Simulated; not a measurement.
# NiSb2: one candidate structure, part 3 of 3

Aim: relax NiSb2 from this start, structure reported for this formula (Pnnm, No. 58), and see where it ends.

DFT PBE, scalar-relativistic, plane waves, PAW. The steps go on from the part before.

### Step 4. A run with other settings

input.yaml

```yaml
crystal:
  lattice:
    - [5.2417526336, 0.0, 0.0]
    - [0.0, 6.3654710358, 0.0]
    - [0.0, 0.0, 3.890492491]
  atoms:
    - { symbol: Ni, position: [0.0, 0.0, 0.0] }
    - { symbol: Ni, position: [0.5, 0.5, 0.5] }
    - { symbol: Sb, position: [0.2200503868, 0.3588452276, 0.0] }
    - { symbol: Sb, position: [0.7799496132, 0.6411547724, 0.0] }
    - { symbol: Sb, position: [0.7200503868, 0.1411547724, 0.5] }
    - { symbol: Sb, position: [0.2799496132, 0.8588452276, 0.5] }
basis:
  ecutwfc: 420
kpoints:
  mp_grid: { grid: [8, 6, 10] }
hamiltonian:
  xc: pbe
scf:
  occupations: { method: gaussian, width: 0.1 }
  max_iter: 75
output:
  forces: true
  eigenvalues: true
  stress: true
magnetization:
  spin_polarized: true
  initial_magnetization: 15
```

On the command line:

```console
dft run input.yaml --threads 1 --pin off --max-ram 2560MiB --backend cpu --events-out ev --progress --plain --runs-dir out
```

What it wrote, shortened:

```text
Warning: where an SCF of this run starts from atoms to list the orders of its open shells, Ni (sites 0, 1, from 0) starts with 2.00 μB on its 3d shell, in the place of the 2.50 μB that the deck gives it: its open shells can hold no more by Hund's first rule. To start from spheres of the [...]
Warning: RAYON_NUM_THREADS=1 ignored (pool sized by the plan → 1); use --threads N
[...]
Pseudopotentials: kind: paw
Pseudopotential: Ni, paw, valence charge 18, recommended cutoff 420 eV (normal), Ni.paw
Pseudopotential: Sb, paw, valence charge 15, recommended cutoff 420 eV (normal), Sb.paw
Functional definition: PBE
[...]
Crystal: 6 atoms, lattice volume = 129.811 Å³
[...]
WARN: the starting moments were not kept: the SCF closed with an absolute magnetisation of 2.0e-6 μB, where they sum to 15 μB in size (6 sites). That is at most 0.1 of that sum. Measured as dr2_m measures the in/out step, that magnetisation stands 2.2e-12 eV from none, at or under the [...]
Free energy (F): -37618.567458 eV
[...]
E sigma→0 (E₀):  -37618.559848 eV
Entropy (-TS):   -0.015221 eV (-2.537 meV/atom)
Fermi energy:    12.469949 eV
[...]
--- Forces (eV/Å), atoms counted from 1 ---
  atom   1  Ni    -0.00000000     0.00000000     0.00000000
  atom   2  Ni     0.00000000     0.00000000     0.00000000
  atom   3  Sb    -0.00565633     0.00106210     0.00000000
  atom   4  Sb     0.00565633    -0.00106210     0.00000000
  atom   5  Sb    -0.00565633    -0.00106210     0.00000000
  atom   6  Sb     0.00565633     0.00106210     0.00000000
[...]
--- Stress (GPa, compression-positive) ---
       -0.021816       0.000000       0.000000
        0.000000       0.022844       0.000000
        0.000000       0.000000      -0.020220
  P = ⅓ Tr σ = -0.0064 GPa (-0.064 kbar)
--- Band table (eV; the first three rows and the last of 240) ---
[...]
```

Wall time 3.2 min (1 thread of Arm Neoverse V2, shared host); peak memory 1.4 GiB.

### Step 5. A look at that input

The program finished normally, with warnings (given moment on shells, seeded moment not kept). Its log warns: «where an SCF of this run starts from atoms to list the orders of its open shells, Ni (sites 0, 1, from 0) starts with 2.00 μB on its 3d shell ...»

The suspect setting: magnetization.spin_polarized is true; magnetization.initial_magnetization is 15. The risk: unrealistic starting moment. The run ends with a total moment of 0.00 μB. No harm here: the energy lies within 1 meV an atom of the sound run's.

To undo it: delete magnetization.spin_polarized and magnetization.initial_magnetization (the default then holds).

| run | ending | energy change | pressure (GPa) | gap (eV) | force (eV/Å) | cycles | time |
| --- | --- | --- | --- | --- | --- | --- | --- |
| step 3 | converged | 0 | 0.0 | 0.00 | 0.01 | - | 4.1 min |
| altered | converged | 0.0 meV/atom | 0.0 | 0.00 | 0.01 | 15 | 3.2 min |

With the changed spin polarisation the energy stays within 0.5 meV/atom: no moment survives, so both runs end on the same non-magnetic state.

### Step 6. Results

The summary covers parts 1 to 3. Changes of volume or cell count from the first structure of part 1.

Formation energies count from the elements, computed with the same settings in runs not shown here.

```
                          quantity                                                                      value
                              cell  a = 5.242 Å, b = 6.365 Å, c = 3.890 Å, α = 90.00°, β = 90.00°, γ = 90.00°
                       space group                                                              Pnnm (No. 58)
                            volume                                                              21.64 Å³/atom
                   gap on the mesh                                                               none (metal)
formation energy from the elements                                                             -0.195 eV/atom
```

The space group stayed Pnnm, and from the first guess the volume went from 20.95 to 21.64 Å³/atom. With -0.19 eV/atom it lies under the elements, which doesn't yet make it stable against other compounds of them. Spin-orbit coupling is left out for Sb. A spin-polarised run here lost its starting moments, which speaks against magnetism, though one start doesn't rule it out.
